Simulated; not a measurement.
# C4H6O2S: a spread of methods and bases

How do the results and run time of C4H6O2S respond when the settings are drawn wide?

Method: the settings change from run to run; program: unnamed code, Gaussian basis.

## (1) The molecule

An earlier PBE0-D4 in a triple-zeta def2 set relaxation fixed the geometry.

SMILES `O=S1(=O)CC=CC1`, 13 atoms, charge 0, spin multiplicity 1.

Atoms are counted from 1 here; the program's logs count them from 0.

Bond lengths: O1–S2 1.436 Å, S2–O3 1.437 Å, S2–C4 1.803 Å, S2–C7 1.803 Å, C4–C5 1.490 Å, C4–H8 1.093 Å, C4–H9 1.092 Å, C5–C6 1.329 Å, C5–H10 1.084 Å, C6–C7 1.490 Å, C6–H11 1.084 Å, C7–H12 1.092 Å, C7–H13 1.093 Å. Angles: O1–S2–O3 120.3°, O1–S2–C4 110.6°, O1–S2–C7 110.6°, O3–S2–C4 108.4°, O3–S2–C7 108.4°, C4–S2–C7 95.8°, S2–C4–C5 104.0°, S2–C4–H8 108.2°, S2–C4–H9 107.5°, C5–C4–H8 113.4°, C5–C4–H9 113.9°, H8–C4–H9 109.3°, C4–C5–C6 116.8°, C4–C5–H10 120.3°, C6–C5–H10 122.9°, C5–C6–C7 116.8°, C5–C6–H11 122.9°, C7–C6–H11 120.3° and more.

## (2) wPBEh/def2-mTZVPP

Set apart from the defaults: charge +1, multiplicity 2, restricted open-shell orbitals, finite nuclei, high accuracy, the search for lower states set to light.

The input, in.yaml:

```yaml
crystal:
  periodic: [false, false, false]
  atoms:
    - {symbol: O, position_ang: [0.213001, -2.258688, 0.921045]}
    - {symbol: S, position_ang: [0.012613, -0.838961, 0.999195]}
    - {symbol: O, position_ang: [-0.201890, -0.206041, 2.270860]}
    - {symbol: C, position_ang: [-1.300635, -0.320329, -0.122366]}
    - {symbol: C, position_ang: [-0.690777, 0.794798, -0.900534]}
    - {symbol: C, position_ang: [0.620008, 0.972662, -0.767699]}
    - {symbol: C, position_ang: [1.336780, 0.037247, 0.144550]}
    - {symbol: H, position_ang: [-1.582023, -1.177145, -0.739056]}
    - {symbol: H, position_ang: [-2.153769, -0.018782, 0.488712]}
    - {symbol: H, position_ang: [-1.308545, 1.420885, -1.533340]}
    - {symbol: H, position_ang: [1.162836, 1.756214, -1.282926]}
    - {symbol: H, position_ang: [1.942803, 0.536517, 0.903283]}
    - {symbol: H, position_ang: [1.949597, -0.698358, -0.381734]}
basis:
  gaussian: {orbitals: def2-mTZVPP, nuclear_model: gaussian}
total_charge: 1
magnetization: {spin_polarized: false, initial_magnetization: 1}
hamiltonian: {xc: {name: wPBEh}}
accuracy: high
scf: {lower_state_search: light}
```

Launch:

```bash
$ dft run in.yaml --threads 2 --pin off --events-out ev --progress --plain --max-ram 32768MiB --backend cpu
```

The program printed:

```text
Functional definition: wPBEh
  name "wPBEh"
  cite "Heyd, Scuseria & Ernzerhof, J. Chem. Phys. 118, 8207 (2003) doi:10.1063/1.1564060"
  cite "Krukau, Vydrov, Izmaylov & Scuseria, J. Chem. Phys. 125, 224106 (2006) doi:10.1063/1.2404663"
  cite "Heyd & Scuseria, J. Chem. Phys. 120, 7274 (2004) doi:10.1063/1.1668634"
  cite "Ernzerhof & Perdew, J. Chem. Phys. 109, 3313 (1998) doi:10.1063/1.476928"
  cite "Perdew, Burke & Ernzerhof, Phys. Rev. Lett. 77, 3865 (1996) doi:10.1103/PhysRevLett.77.3865"
  parent pbe
  parameter a = 0.25
  parameter omega = 0.11/bohr
  exchange = wpbe_x - a*pbe_x_sr(omega) + a*exact_x_sr(omega)
  correlation = pbe_c
3829 factors; integrals over basis functions are off by at most 6.1e-9 eV
121 factors; integrals over basis functions are off by at most 2.5e-9 eV
mean field evaluation 1: about -19138.0788 eV, gradient 9.5e1 eV
mean field evaluation 2: about -19138.1311 eV, gradient 9.5e1 eV
mean field evaluation 4: about -19147.3128 eV, gradient 5.4e1 eV
mean field evaluation 8: about -19153.2576 eV, gradient 1.7e1 eV
mean field evaluation 16: about -19154.1482 eV, gradient 3.3e-1 eV
mean field evaluation 32: about -19153.7335 eV, gradient 1.2e1 eV
mean field evaluation 64: about -19154.0164 eV, gradient 5.0e0 eV
mean field evaluation 96: about -19123.4573 eV, gradient 8.7e1 eV
mean field evaluation 128: about -19153.0329 eV, gradient 4.5e0 eV
mean field -19154.15000955 eV, -703.9020297018 hartree, gradient 1.7e-8 eV, S^2 0.750000; 11 other end points of the search recorded, 0 dependent functions left out
reference -19154.15001297 eV, -703.9020298275 hartree; 31, 30 occupied and 150, 151 virtual orbitals, 3829 factors
Total energy: -19154.15001297 eV, -703.9020298275 hartree
```

Run time: 2.1 min. Hardware: 2 threads of AMD EPYC 7R13, shared host; peak memory 1.4 GiB.

## (3) B2GP-PLYP/x2c-TZVPPall

Set apart from the defaults: coordinates scaled by 0.92.

The input, in.yaml:

```yaml
crystal:
  periodic: [false, false, false]
  atoms:
    - {symbol: O, position_ang: [0.195961, -2.077993, 0.847361]}
    - {symbol: S, position_ang: [0.011604, -0.771844, 0.919260]}
    - {symbol: O, position_ang: [-0.185739, -0.189558, 2.089191]}
    - {symbol: C, position_ang: [-1.196585, -0.294703, -0.112577]}
    - {symbol: C, position_ang: [-0.635515, 0.731214, -0.828491]}
    - {symbol: C, position_ang: [0.570407, 0.894849, -0.706283]}
    - {symbol: C, position_ang: [1.229838, 0.034268, 0.132986]}
    - {symbol: H, position_ang: [-1.455461, -1.082974, -0.679932]}
    - {symbol: H, position_ang: [-1.981467, -0.017279, 0.449615]}
    - {symbol: H, position_ang: [-1.203862, 1.307214, -1.410672]}
    - {symbol: H, position_ang: [1.069809, 1.615717, -1.180292]}
    - {symbol: H, position_ang: [1.787379, 0.493595, 0.831021]}
    - {symbol: H, position_ang: [1.793629, -0.642489, -0.351195]}
basis:
  gaussian: {orbitals: x2c-TZVPPall}
hamiltonian: {xc: {name: B2GP-PLYP}}
output: {forces: true}
```

Launch:

```bash
$ dft run in.yaml --threads 2 --pin off --events-out ev --progress --plain --max-ram 32768MiB --backend cuda --devices 0, --max-vram 18GiB
```

The program printed (excerpt; [...] marks lines left out):

```text
Functional definition: B2GP-PLYP
  name "B2GP-PLYP"
  cite "Karton, Tarnopolsky, Lamère, Schatz & Martin, J. Phys. Chem. A 112, 12868 (2008) doi:10.1021/jp801805p"
  cite "Becke, Phys. Rev. A 38, 3098 (1988) doi:10.1103/PhysRevA.38.3098"
  cite "Lee, Yang & Parr, Phys. Rev. B 37, 785 (1988) doi:10.1103/PhysRevB.37.785"
[...]
1867 factors; integrals over basis functions are off by at most 1.3e-3 eV
[...]
mean field -19181.19053766 eV, -704.8957507813 hartree, gradient 5.3e-6 eV, S^2 0.000000; 0 other end points of the search recorded, 0 dependent functions left out
11 core orbitals not correlated: weight in the atoms' cores, before any rotation towards them, 1.000 or more for the frozen orbitals, at most 0.000 for the correlated occupied ones
reference -19181.19065891 eV, -704.8957552368 hartree; 20, 20 occupied and 281, 281 virtual orbitals, 1867 factors
[...]
Atom 3 at    -1.196585    -0.294703    -0.112577 Å, force    -1.358639    -1.130699     0.372451 eV/Å
Atom 4 at    -0.635515     0.731214    -0.828491 Å, force    -4.880818     0.930061    -1.820986 eV/Å
Atom 5 at     0.570407     0.894849    -0.706283 Å, force     4.722220     2.232340    -0.849398 eV/Å
Atom 6 at     1.229838     0.034268     0.132986 Å, force     1.507799    -0.741511     0.664554 eV/Å
Atom 7 at    -1.455461    -1.082974    -0.679932 Å, force    -1.146694    -2.757430    -2.082855 eV/Å
Atom 8 at    -1.981467    -0.017279     0.449615 Å, force    -2.990836     0.915539     1.900994 eV/Å
Atom 9 at    -1.203862     1.307214    -1.410672 Å, force    -2.148245     2.212941    -2.249822 eV/Å
Atom 10 at     1.069809     1.615717    -1.180292 Å, force     1.887860     2.760232    -1.840900 eV/Å
Atom 11 at     1.787379     0.493595     0.831021 Å, force     2.208955     1.619401     2.427056 eV/Å
Atom 12 at     1.793629    -0.642489    -0.351195 Å, force     2.219142    -2.300492    -1.742740 eV/Å
Dipole moment:     0.005821     0.464935    -0.680492 e Å
```

Wall time 12 s (1 × H100 (card shared with other runs) with 2 threads of AMD EPYC 7R13, shared host); peak host memory 1.7 GiB.

Largest force 11.545 eV/Å, dipole 3.96 D.

## (4) CAM-B3LYP/aug-pcseg-2

This run has multiplicity 3.

The input, in.yaml:

```yaml
crystal:
  periodic: [false, false, false]
  atoms:
    - {symbol: O, position_ang: [0.213001, -2.258688, 0.921045]}
    - {symbol: S, position_ang: [0.012613, -0.838961, 0.999195]}
    - {symbol: O, position_ang: [-0.201890, -0.206041, 2.270860]}
    - {symbol: C, position_ang: [-1.300635, -0.320329, -0.122366]}
    - {symbol: C, position_ang: [-0.690777, 0.794798, -0.900534]}
    - {symbol: C, position_ang: [0.620008, 0.972662, -0.767699]}
    - {symbol: C, position_ang: [1.336780, 0.037247, 0.144550]}
    - {symbol: H, position_ang: [-1.582023, -1.177145, -0.739056]}
    - {symbol: H, position_ang: [-2.153769, -0.018782, 0.488712]}
    - {symbol: H, position_ang: [-1.308545, 1.420885, -1.533340]}
    - {symbol: H, position_ang: [1.162836, 1.756214, -1.282926]}
    - {symbol: H, position_ang: [1.942803, 0.536517, 0.903283]}
    - {symbol: H, position_ang: [1.949597, -0.698358, -0.381734]}
basis:
  gaussian: {orbitals: aug-pcseg-2}
magnetization: {spin_polarized: true, initial_magnetization: 2}
hamiltonian: {xc: {name: CAM-B3LYP}}
output: {forces: true}
```

Same command.

The program printed (excerpt; [...] marks lines left out):

```text
Functional definition: CAM-B3LYP
  name "CAM-B3LYP"
  cite "Yanai, Tew & Handy, Chem. Phys. Lett. 393, 51 (2004) doi:10.1016/j.cplett.2004.06.011"
  cite "Iikura, Tsuneda, Yanai & Hirao, J. Chem. Phys. 115, 3540 (2001) doi:10.1063/1.1383587"
  cite "Becke, Phys. Rev. A 38, 3098 (1988) doi:10.1103/PhysRevA.38.3098"
  cite "Lee, Yang & Parr, Phys. Rev. B 37, 785 (1988) doi:10.1103/PhysRevB.37.785"
  cite "Vosko, Wilk & Nusair, Can. J. Phys. 58, 1200 (1980) doi:10.1139/p80-159"
[...]
  # Exact exchange under (alpha + beta erf(omega r))/r, Becke's under what is left of 1/r.
[...]
1899 factors; their error is unknown
839 factors; integrals over basis functions are off by at most 3.0e-5 eV
[...]
mean field -19170.21969192 eV, -704.4925796365 hartree, gradient 3.6e-5 eV, S^2 2.007712; 0 other end points of the search recorded, 0 dependent functions left out
[...]
Atom 3 at    -1.300635    -0.320329    -0.122366 Å, force     0.186099     0.446457    -0.210314 eV/Å
Atom 4 at    -0.690777     0.794798    -0.900534 Å, force   -10.022327    -1.319321    -1.019424 eV/Å
Atom 5 at     0.620008     0.972662    -0.767699 Å, force    10.012400     1.399635     1.011280 eV/Å
Atom 6 at     1.336780     0.037247     0.144550 Å, force    -0.251996     0.386958    -0.254673 eV/Å
Atom 7 at    -1.582023    -1.177145    -0.739056 Å, force    -0.034088    -0.139095     0.029499 eV/Å
Atom 8 at    -2.153769    -0.018782     0.488712 Å, force    -0.020944    -0.094731    -0.055799 eV/Å
Atom 9 at    -1.308545     1.420885    -1.533340 Å, force     0.008366    -0.167148     0.158329 eV/Å
Atom 10 at     1.162836     1.756214    -1.282926 Å, force     0.004871    -0.167360     0.158559 eV/Å
Atom 11 at     1.942803     0.536517     0.903283 Å, force     0.055498    -0.084627    -0.048551 eV/Å
Atom 12 at     1.949597    -0.698358    -0.381734 Å, force     0.063027    -0.125993     0.039327 eV/Å
Dipole moment:     0.006473     0.560273    -0.814712 e Å
```

Run time: 13 s. Hardware: 1 × H100 (card shared with other runs) with 2 threads of AMD EPYC 7R13, shared host; peak host memory 1.3 GiB.

Largest force 10.160 eV/Å, dipole 4.75 D, ⟨S²⟩ 2.008.

## (5) RPBE/6-31G*

This run has charge +1, multiplicity 2, D4 dispersion, the search for lower states set to light.

in.yaml, as its differences from that of step 4:

```diff
@@ -17,5 +17,7 @@
 basis:
-  gaussian: {orbitals: aug-pcseg-2}
-magnetization: {spin_polarized: true, initial_magnetization: 2}
-hamiltonian: {xc: {name: CAM-B3LYP}}
+  gaussian: {orbitals: "6-31G*"}
+total_charge: 1
+magnetization: {spin_polarized: true, initial_magnetization: 1}
+hamiltonian: {xc: {name: RPBE}, dispersion: d4}
+scf: {lower_state_search: light}
 output: {forces: true}
```

Launch:

```bash
$ dft run in.yaml --threads 2 --pin off --events-out ev --progress --plain --max-ram 32768MiB --backend cpu
```

The program printed (excerpt; [...] marks lines left out):

```text
Functional definition: RPBE
  name "RPBE"
  cite "Hammer, Hansen & Nørskov, Phys. Rev. B 59, 7413 (1999) doi:10.1103/PhysRevB.59.7413"
  cite "Perdew, Burke & Ernzerhof, Phys. Rev. Lett. 77, 3865 (1996) doi:10.1103/PhysRevLett.77.3865"
[...]
1404 factors; their error is unknown
[...]
mean field -19162.00070185 eV, -704.1905373225 hartree, gradient 2.9e-6 eV, S^2 0.751465; 8 other end points of the search recorded, 0 dependent functions left out
[...]
reference -19162.00072779 eV, -704.1905382757 hartree; 31, 30 occupied and 90, 91 virtual orbitals, 1404 factors
Total energy: -19163.27087687 eV, -704.2372153935 hartree
Atom 0 at     0.213001    -2.258688     0.921045 Å, force     0.293044    -3.388199    -0.540739 eV/Å
Atom 1 at     0.012613    -0.838961     0.999195 Å, force    -0.393119     0.499577    -0.998011 eV/Å
[...]
Atom 3 at    -1.300635    -0.320329    -0.122366 Å, force    -0.138353     0.282455    -0.416093 eV/Å
Atom 4 at    -0.690777     0.794798    -0.900534 Å, force    -2.284353    -0.499882    -0.307464 eV/Å
Atom 5 at     0.620008     0.972662    -0.767699 Å, force     2.520427     0.253304     0.459881 eV/Å
Atom 6 at     1.336780     0.037247     0.144550 Å, force     0.213427     1.102637    -0.469307 eV/Å
Atom 7 at    -1.582023    -1.177145    -0.739056 Å, force    -0.465649    -0.193745    -0.575372 eV/Å
Atom 8 at    -2.153769    -0.018782     0.488712 Å, force    -0.325050    -0.045191     0.414643 eV/Å
Atom 9 at    -1.308545     1.420885    -1.533340 Å, force    -0.287626    -0.050563    -0.552285 eV/Å
Atom 10 at     1.162836     1.756214    -1.282926 Å, force     0.249614     0.499129     0.088400 eV/Å
Atom 11 at     1.942803     0.536517     0.903283 Å, force     0.556732     0.388710     0.078051 eV/Å
Atom 12 at     1.949597    -0.698358    -0.381734 Å, force     0.165969    -0.614535    -0.071951 eV/Å
Dipole moment:    -0.002708     0.747998    -1.032308 e Å
```

Run time: 19 s. Hardware: 2 threads of AMD EPYC 7R13, shared host.

Largest force 3.444 eV/Å, ⟨S²⟩ 0.751.

(Continued in part 2 of 2.)
